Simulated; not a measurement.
# WS2: Se on a S site

What does Se on a S site do to the electrons of WS2 (P6_3/mmc host)? The defect is relaxed in a supercell and its densities are compared with the perfect crystal's.

The COD entry's cell or inner coordinates are ideal or old and differ from later refinements, so a difference from it is no clean test against experiment.

Computed with an electronic-structure code (DFT PBE, scalar-relativistic, plane waves, PAW, unless a step's input says otherwise).

### Step 1. Starting point

Symmetry: P6_3/mmc, No. 194, hexagonal system. The conventional cell has a = 3.180 Å, b = 3.180 Å, c = 12.500 Å, α = 90.00°, β = 90.00°, γ = 120.00°. W (site symmetry -6m2) has 6 S at 2.41 Å in its first shell of neighbours. S (site symmetry 3m) has 3 W at 2.41 Å in its first shell of neighbours.

Coordinates:

```cif
data_structure
_symmetry_space_group_name_H-M 'P6_3/mmc'
_symmetry_Int_Tables_number 194
_cell_length_a 3.1800
_cell_length_b 3.1800
_cell_length_c 12.5000
_cell_angle_alpha 90.000
_cell_angle_beta 90.000
_cell_angle_gamma 120.000
_cell_volume 109.47
loop_
_atom_site_label
_atom_site_type_symbol
_atom_site_symmetry_multiplicity
_atom_site_Wyckoff_symbol
_atom_site_fract_x
_atom_site_fract_y
_atom_site_fract_z
_atom_site_occupancy
W1 W 2 d 0.33333 0.66667 0.75000 1
S1 S 4 f 0.33333 0.66667 0.12500 1
```

The runs take a perfect supercell of 54 atoms; the defect goes to fractional position (0.111, 0.222, 0.625).

### Step 2. The perfect supercell

File input.yaml:

```yaml
crystal:
  lattice:
    - [9.54, 0.0, 0.0]
    - [-4.77, 8.261882, 0.0]
    - [0.0, 0.0, 12.5]
  atoms:
    - { symbol: W, position: [0.111111, 0.222222, 0.25] }
    - { symbol: W, position: [0.111111, 0.555556, 0.25] }
    - { symbol: W, position: [0.111111, 0.888889, 0.25] }
    - { symbol: W, position: [0.444444, 0.222222, 0.25] }
    - { symbol: W, position: [0.444444, 0.555556, 0.25] }
    - { symbol: W, position: [0.444444, 0.888889, 0.25] }
    - { symbol: W, position: [0.777778, 0.222222, 0.25] }
    - { symbol: W, position: [0.777778, 0.555556, 0.25] }
    - { symbol: W, position: [0.777778, 0.888889, 0.25] }
    - { symbol: W, position: [0.222222, 0.111111, 0.75] }
    - { symbol: W, position: [0.222222, 0.444444, 0.75] }
    - { symbol: W, position: [0.222222, 0.777778, 0.75] }
    - { symbol: W, position: [0.555556, 0.111111, 0.75] }
    - { symbol: W, position: [0.555556, 0.444444, 0.75] }
    - { symbol: W, position: [0.555556, 0.777778, 0.75] }
    - { symbol: W, position: [0.888889, 0.111111, 0.75] }
    - { symbol: W, position: [0.888889, 0.444444, 0.75] }
    - { symbol: W, position: [0.888889, 0.777778, 0.75] }
    - { symbol: S, position: [0.111111, 0.222222, 0.625] }
    - { symbol: S, position: [0.111111, 0.555556, 0.625] }
    - { symbol: S, position: [0.111111, 0.888889, 0.625] }
    - { symbol: S, position: [0.444444, 0.222222, 0.625] }
    - { symbol: S, position: [0.444444, 0.555556, 0.625] }
    - { symbol: S, position: [0.444444, 0.888889, 0.625] }
    - { symbol: S, position: [0.777778, 0.222222, 0.625] }
    - { symbol: S, position: [0.777778, 0.555556, 0.625] }
    - { symbol: S, position: [0.777778, 0.888889, 0.625] }
    - { symbol: S, position: [0.222222, 0.111111, 0.125] }
    - { symbol: S, position: [0.222222, 0.444444, 0.125] }
    - { symbol: S, position: [0.222222, 0.777778, 0.125] }
    - { symbol: S, position: [0.555556, 0.111111, 0.125] }
    - { symbol: S, position: [0.555556, 0.444444, 0.125] }
    - { symbol: S, position: [0.555556, 0.777778, 0.125] }
    - { symbol: S, position: [0.888889, 0.111111, 0.125] }
    - { symbol: S, position: [0.888889, 0.444444, 0.125] }
    - { symbol: S, position: [0.888889, 0.777778, 0.125] }
    - { symbol: S, position: [0.111111, 0.222222, 0.875] }
    - { symbol: S, position: [0.111111, 0.555556, 0.875] }
    - { symbol: S, position: [0.111111, 0.888889, 0.875] }
    - { symbol: S, position: [0.444444, 0.222222, 0.875] }
    - { symbol: S, position: [0.444444, 0.555556, 0.875] }
    - { symbol: S, position: [0.444444, 0.888889, 0.875] }
    - { symbol: S, position: [0.777778, 0.222222, 0.875] }
    - { symbol: S, position: [0.777778, 0.555556, 0.875] }
    - { symbol: S, position: [0.777778, 0.888889, 0.875] }
    - { symbol: S, position: [0.222222, 0.111111, 0.375] }
    - { symbol: S, position: [0.222222, 0.444444, 0.375] }
    - { symbol: S, position: [0.222222, 0.777778, 0.375] }
    - { symbol: S, position: [0.555556, 0.111111, 0.375] }
    - { symbol: S, position: [0.555556, 0.444444, 0.375] }
    - { symbol: S, position: [0.555556, 0.777778, 0.375] }
    - { symbol: S, position: [0.888889, 0.111111, 0.375] }
    - { symbol: S, position: [0.888889, 0.444444, 0.375] }
    - { symbol: S, position: [0.888889, 0.777778, 0.375] }
basis:
  ecutwfc: 420
  fft_grid_basis: typed
kpoints:
  mp_grid: { grid: [3, 3, 1] }
hamiltonian:
  xc: pbe
  pseudopotentials: { kind: paw }
scf:
  occupations: { method: gaussian, width: 0.05 }
output:
  forces: true
  stress: false
  eigenvalues: true
  bader: false
  write_density: true
  volumetric_format: npy
```

Started as:

```sh
> dft run input.yaml --threads 8 --pin off --max-ram 16384MiB --backend cpu --events-out ev --progress --plain --runs-dir out
```

Output, cut to the lines that bear on the results:

```text
Warning: the atoms were moved onto the symmetric positions of the space group found under crystal.symmetry.tolerance 1.0e-5 (fractional; no operation is sought that the atoms, as they stand in a round, miss by more than twice it, and no atom is moved by as much as it), and the run uses [...]
Warning: RAYON_NUM_THREADS=8 ignored (pool sized by the plan → 8); use --threads N
[...]
Pseudopotentials: kind: paw
Pseudopotential: W, paw, valence charge 14, recommended cutoff 420 eV (normal), W.paw
Pseudopotential: S, paw, valence charge 6, recommended cutoff 420 eV (normal), S.paw
Functional definition: PBE
[...]
Crystal: 54 atoms, lattice volume = 985.229 Å³
Basis set: ecut = 420 eV, 19181 PW (Γ), exchange–correlation on 128×128×180 points (8 copies of the dense FFT grid, shifted against one another)
[...]
k-points: 3 of 9
[...]
SCF iter   1: F=—  HF=-219444.885369 eV  |F-HF|=—  |Δ(HF+E_count)|=         —  Δρ=5.01e-3  dr2=1.28e-1  ethr=1.77e-3  ⟨swp⟩=6.0  Hψ=3605  notcnv=0
[...]
SCF iter   7: F=-219444.968546 eV  HF=-219444.968546 eV  |F-HF|=1.50e-8  |Δ(HF+E_count)|=   2.23e-7  Δρ=8.70e-7  dr2=1.22e-8  ethr=2.14e-11  ⟨swp⟩=9.7  Hψ=3632  notcnv=0
[...]
SCF converged after 7 iterations
Free energy (F): -219444.968546 eV
[...]
E sigma→0 (E₀):  -219444.968546 eV
Fermi energy:    11.836224 eV
[...]
--- Forces (eV/Å), atoms counted from 1 ---
  atom   1  W      0.00000000    -0.00000000    -0.00000000
  atom   2  W     -0.00000000    -0.00000000    -0.00000000
  atom   3  W     -0.00000000    -0.00000000    -0.00000000
  atom   4  W      0.00000000    -0.00000000    -0.00000000
  atom   5  W     -0.00000000    -0.00000000    -0.00000000
  atom   6  W     -0.00000000    -0.00000000    -0.00000000
  atom   7  W      0.00000000    -0.00000000    -0.00000000
  atom   8  W      0.00000000    -0.00000000    -0.00000000
[...]
--- Band table (eV) ---
[...]
```

Run time: 6.7 s. Hardware: 8 threads of Arm Neoverse V2, shared host; peak memory 3.9 GiB.

### Step 3. Relaxing the defect cell

Atoms within 3.2 Å of the site are nudged at random by about 0.03 Å, and the nearest get small starting moments, so that symmetry and spin can break.

input.yaml: that of step 2 with these lines changed.

```diff
@@ -15,4 +15,4 @@
     - { symbol: W, position: [0.777778, 0.888889, 0.25] }
-    - { symbol: W, position: [0.222222, 0.111111, 0.75] }
-    - { symbol: W, position: [0.222222, 0.444444, 0.75] }
+    - { symbol: W, position: [0.2198991217, 0.1077150525, 0.7463157986], spin: 0.5 }
+    - { symbol: W, position: [0.2234681183, 0.4481691116, 0.7530417634], spin: 0.5 }
     - { symbol: W, position: [0.222222, 0.777778, 0.75] }
@@ -21,14 +21,14 @@
     - { symbol: W, position: [0.555556, 0.777778, 0.75] }
-    - { symbol: W, position: [0.888889, 0.111111, 0.75] }
+    - { symbol: W, position: [0.8983470715, 0.1170074721, 0.749959513], spin: 0.5 }
     - { symbol: W, position: [0.888889, 0.444444, 0.75] }
     - { symbol: W, position: [0.888889, 0.777778, 0.75] }
-    - { symbol: S, position: [0.111111, 0.222222, 0.625] }
-    - { symbol: S, position: [0.111111, 0.555556, 0.625] }
-    - { symbol: S, position: [0.111111, 0.888889, 0.625] }
-    - { symbol: S, position: [0.444444, 0.222222, 0.625] }
-    - { symbol: S, position: [0.444444, 0.555556, 0.625] }
+    - { symbol: Se, position: [0.1029401838, 0.2226498292, 0.6271158851], spin: 0.5 }
+    - { symbol: S, position: [0.115303094, 0.5589580909, 0.6248131294] }
+    - { symbol: S, position: [0.1120586363, 0.8934812841, 0.6262111948] }
+    - { symbol: S, position: [0.4467012026, 0.2248322924, 0.625049862] }
+    - { symbol: S, position: [0.4419485369, 0.5536923856, 0.6247310119] }
     - { symbol: S, position: [0.444444, 0.888889, 0.625] }
-    - { symbol: S, position: [0.777778, 0.222222, 0.625] }
+    - { symbol: S, position: [0.7741796201, 0.2221162726, 0.6281956886] }
     - { symbol: S, position: [0.777778, 0.555556, 0.625] }
-    - { symbol: S, position: [0.777778, 0.888889, 0.625] }
+    - { symbol: S, position: [0.7795880495, 0.8872796709, 0.6238915352] }
     - { symbol: S, position: [0.222222, 0.111111, 0.125] }
@@ -42,3 +42,3 @@
     - { symbol: S, position: [0.888889, 0.777778, 0.125] }
-    - { symbol: S, position: [0.111111, 0.222222, 0.875] }
+    - { symbol: S, position: [0.1088883611, 0.2244509111, 0.871035887] }
     - { symbol: S, position: [0.111111, 0.555556, 0.875] }
@@ -60,2 +60,4 @@
     - { symbol: S, position: [0.888889, 0.777778, 0.375] }
+magnetization:
+  spin_polarized: true
 basis:
@@ -73,5 +75,10 @@
   stress: false
-  eigenvalues: true
+  eigenvalues: false
   bader: false
-  write_density: true
+  write_density: false
   volumetric_format: npy
+  populations: true
+relax:
+  adjacent_minimum: "off"
+  max_steps: 30
+  f_tol: 0.05
```

Started as:

```sh
> dft run input.yaml --threads 8 --pin off --max-ram 16384MiB --backend cpu --events-out ev --progress --plain --runs-dir out
```

Output:

```text
settings of this run that can trade accuracy for cost: output.eigenvalues: false. Do not mix this run's numbers with those of runs without the same settings; the input reference describes each key
Warning: RAYON_NUM_THREADS=8 ignored (pool sized by the plan → 8); use --threads N
Engine: dft, aarch64-unknown-linux-gnu
[... 2 set-up lines as earlier in the session ...]
Pseudopotential: Se, paw, valence charge 16, recommended cutoff 420 eV (normal), Se.paw
[... 2 set-up lines as earlier in the session ...]
  parameter kappa = 0.804
  parameter beta = 0.06672455060314922
  exchange = pbe_x(kappa = kappa, mu = beta*pi^2/3)
  correlation = pbe_c(beta = beta)
Crystal: 54 atoms, lattice volume = 985.229 Å³
Basis set: ecut = 420 eV, 19181 PW (Γ), exchange–correlation on 128×128×180 points (8 copies of the dense FFT grid, shifted against one another)
Bands: 294, of which v1, the nominal top of the filled ones, is band 239 counted from 1 (238 counted from 0)
Symmetry: 1 space group operations
Space group: P1 (ITA 1), of the structure as read, at distance tolerance 1.0e-4 Å
Magnetic group: BNS 1.1 (UNI 1), of the structure as read, at distance tolerance 1.0e-4 Å
k-points: 5 of 9 (time reversal used)
Non-local potential: W, projectors of the file, l = 0: 3, l = 1: 2, l = 2: 2, l = 3: 1
Non-local potential: Se, projectors of the file, l = 0: 2, l = 1: 2, l = 2: 3, l = 3: 1
Non-local potential: S, projectors of the file, l = 0: 2, l = 1: 2, l = 2: 2
PAW form: soft (Blöchl's): semilocal exchange-correlation on the pseudo side does not see the compensation charge
PAW one-centre angular grid: W, 590 points (default); XC on 64 Gauss nodes
PAW one-centre angular grid: Se, 590 points (default); XC on 64 Gauss nodes
PAW one-centre angular grid: S, 110 points (default); XC on 64 Gauss nodes
Starting moments: Σ|m| = 2 μB on 4 of 54 sites
Initial wavefunctions: pseudopotential atomic-orbital guess
Functional: x = pbe(κ = 0.804, μ = 0.2195149727645171), c = pbe(β = 0.06672455060314922)
SCF iter   1: F=—  HF=-224016.372728 eV  |F-HF|=—  |Δ(HF+E_count)|=         —  Δρ=2.40e-2 (↑2.40e-2 ↓2.31e-2)  dr2=2.34e1  dr2_m=1.05e-1  M=0.000 μB ∫|m|=0.991 μB  β_m=0.30  ethr=3.10e-3  ⟨swp⟩=6.0  Hψ=11419  notcnv=0
Mixer restart at iter 1: flushing history
preconditioner: auto → Resta (q_TF=auto, 2.418 Å⁻¹)  ε∞=7.0  [insulator: Δε(μ)=0.891 eV  Ē_g=8.722 eV  σ=0.050 eV  W_gap=1.00  n_scr=236 (ndim 8)  ℏωp=21.3 eV  f_vac=0.006  D(μ)=0.00/eV (n_scr^D=0)  ε∞_Penn≈7.0]
spin=Collinear: Resta preconditioning applied to the charge; magnetization (m = ρ↑ − ρ↓) channel mixes plain (no charge-response kernel on spin).
SCF iter   2: F=—  HF=-224012.557818 eV  |F-HF|=—  |Δ(HF+E_count)|=    3.81e0  Δρ=1.61e-2 (↑1.61e-2 ↓1.56e-2)  dr2=1.07e1  dr2_m=5.87e-2  M=0.000 μB ∫|m|=0.831 μB  β_m=0.55  ethr=3.10e-3  ⟨swp⟩=2.0  Hψ=3464  notcnv=0  defer=476
SCF iter   3: F=—  HF=-224010.570694 eV  |F-HF|=—  |Δ(HF+E_count)|=    1.99e0  Δρ=4.97e-3 (↑4.68e-3 ↓4.97e-3)  dr2=1.09e0  dr2_m=7.83e-3  M=0.000 μB ∫|m|=0.443 μB  β_m=0.65  ethr=2.24e-3  ⟨swp⟩=2.0  Hψ=4319  notcnv=0  defer=476
SCF iter   4: F=—  HF=-224010.608538 eV  |F-HF|=—  |Δ(HF+E_count)|=   3.78e-2  Δρ=1.40e-3 (↑1.40e-3 ↓1.39e-3)  dr2=1.17e-1  dr2_m=1.32e-3  M=0.000 μB ∫|m|=0.234 μB  β_m=0.77  ethr=2.27e-4  ⟨swp⟩=2.7  Hψ=4383  notcnv=0  defer=488
SCF iter   5: F=—  HF=-224010.631937 eV  |F-HF|=—  |Δ(HF+E_count)|=         —  Δρ=6.31e-4 (↑6.31e-4 ↓5.55e-4)  dr2=2.32e-2  dr2_m=4.75e-4  M=0.000 μB ∫|m|=0.075 μB  β_m=0.77  ethr=2.46e-5  ⟨swp⟩=2.0  Hψ=4373  notcnv=0  defer=488
SCF iter   6: F=—  HF=-224010.641739 eV  |F-HF|=—  |Δ(HF+E_count)|=   9.80e-3  Δρ=3.74e-4 (↑3.74e-4 ↓3.37e-4)  dr2=1.10e-2  dr2_m=7.05e-5  M=0.000 μB ∫|m|=0.034 μB  β_m=0.80  ethr=4.85e-6  ⟨swp⟩=2.0  Hψ=4236  notcnv=0  defer=488
[... 122 lines left out ...]
    - { symbol: S, position: [0.7763581821392003, 0.8877692265174518, 0.6256203391650141] }
    - { symbol: S, position: [0.22228757359123338, 0.11132369688098837, 0.12411757110118865] }
    - { symbol: S, position: [0.22228968144945616, 0.4446133383696544, 0.12410965550620627] }
    - { symbol: S, position: [0.22233437313397425, 0.7779955815641336, 0.12409616662824037] }
    - { symbol: S, position: [0.5555860079266255, 0.1112428297060703, 0.12408299084406972] }
    - { symbol: S, position: [0.5557226935964805, 0.44467960368943116, 0.12408824846274948] }
    - { symbol: S, position: [0.5555963520526456, 0.7780027864311394, 0.12408278661078492] }
    - { symbol: S, position: [0.8889574180099217, 0.11128951722137294, 0.12410337739686458] }
    - { symbol: S, position: [0.8889228568596135, 0.44466637476463633, 0.12409358860126672] }
    - { symbol: S, position: [0.8889260744787806, 0.7778841176629495, 0.12409217021305605] }
    - { symbol: S, position: [0.11103222643963222, 0.2226664564346152, 0.8734924004358857] }
    - { symbol: S, position: [0.11096424159517354, 0.5556782722160637, 0.8765899646449086] }
    - { symbol: S, position: [0.11099656108486561, 0.889494681886321, 0.8766259108911009] }
    - { symbol: S, position: [0.44423188494052346, 0.22272726531204867, 0.8766103956455501] }
    - { symbol: S, position: [0.444234174025091, 0.5556616348931998, 0.8766320303272661] }
    - { symbol: S, position: [0.44441830215314765, 0.8893007262140933, 0.8772200335801587] }
    - { symbol: S, position: [0.7780228324054367, 0.22277126566898323, 0.8765984387441519] }
    - { symbol: S, position: [0.7777882663167484, 0.5559654479808984, 0.8765188802065775] }
    - { symbol: S, position: [0.7780569852100842, 0.8894591570205308, 0.8766148150431853] }
    - { symbol: S, position: [0.22248209285902917, 0.1111324657911144, 0.3747736808191667] }
    - { symbol: S, position: [0.22249626677253842, 0.44499354741717184, 0.37475947397133175] }
    - { symbol: S, position: [0.2222445770844411, 0.7779353647472586, 0.37500649885963994] }
    - { symbol: S, position: [0.5556538106911949, 0.11133508880259935, 0.3750034354472552] }
    - { symbol: S, position: [0.5556659680549434, 0.4446523133613205, 0.37501652084730924] }
    - { symbol: S, position: [0.5556452444335359, 0.7779531957213238, 0.3750059506571226] }
    - { symbol: S, position: [0.8885705462138666, 0.11109236063044839, 0.37476733856868444] }
    - { symbol: S, position: [0.8889439040067786, 0.444629221319322, 0.3750171804559148] }
    - { symbol: S, position: [0.8889370500697709, 0.7779219686556844, 0.37501297806329625] }
--- Löwdin populations: 54 sites ---
  site symbol       q [e]    m [muB]
     0      W     13.5315    -0.0000
     1      W     13.5309     0.0000
     2      W     13.5309    -0.0000
     3      W     13.5309    -0.0000
     4      W     13.5309    -0.0000
     5      W     13.5305    -0.0000
     6      W     13.5309     0.0000
     7      W     13.5302    -0.0000
     8      W     13.5309     0.0000
     9      W     13.5489     0.0000
    10      W     13.5489     0.0000
    11      W     13.5326     0.0000
    12      W     13.5327     0.0000
    13      W     13.5323     0.0000
    14      W     13.5326     0.0000
    15      W     13.5490     0.0000
    16      W     13.5323    -0.0000
    17      W     13.5323    -0.0000
    18     Se     16.0428    -0.0000
    19      S      6.1188    -0.0000
    20      S      6.1187    -0.0000
    21      S      6.1186     0.0000
    22      S      6.1186    -0.0000
    23      S      6.1194    -0.0000
    24      S      6.1187    -0.0000
    25      S      6.1185     0.0000
    26      S      6.1187    -0.0000
    27      S      6.1161     0.0000
    28      S      6.1161     0.0000
    29      S      6.1157     0.0000
    30      S      6.1157     0.0000
    31      S      6.1158     0.0000
    32      S      6.1157     0.0000
    33      S      6.1161     0.0000
    34      S      6.1158    -0.0000
    35      S      6.1158     0.0000
    36      S      6.1161     0.0000
    37      S      6.1182     0.0000
    38      S      6.1183     0.0000
    39      S      6.1183     0.0000
    40      S      6.1183     0.0000
    41      S      6.1210    -0.0000
    42      S      6.1183     0.0000
    43      S      6.1175     0.0000
    44      S      6.1183     0.0000
    45      S      6.1219     0.0000
    46      S      6.1219    -0.0000
    47      S      6.1168    -0.0000
    48      S      6.1168    -0.0000
    49      S      6.1181    -0.0000
    50      S      6.1168    -0.0000
    51      S      6.1219    -0.0000
    52      S      6.1182    -0.0000
    53      S      6.1181    -0.0000
  spilling = 0.008809 (of n_electrons = 478.000000)
settings of this run that can trade accuracy for cost: output.eigenvalues: false. Do not mix this run's numbers with those of runs without the same settings; the input reference describes each key
```

Run time: 4 min. Hardware: 8 threads of Arm Neoverse V2, shared host; peak memory 9.3 GiB.

```csv
step,energy from step 1 (eV),largest force component (eV/Å)
1,0.000,4.792
2,-0.854,0.350
3,-0.885,0.040
4,-0.885,0.040
```

(Continued in part 2 of 3.)
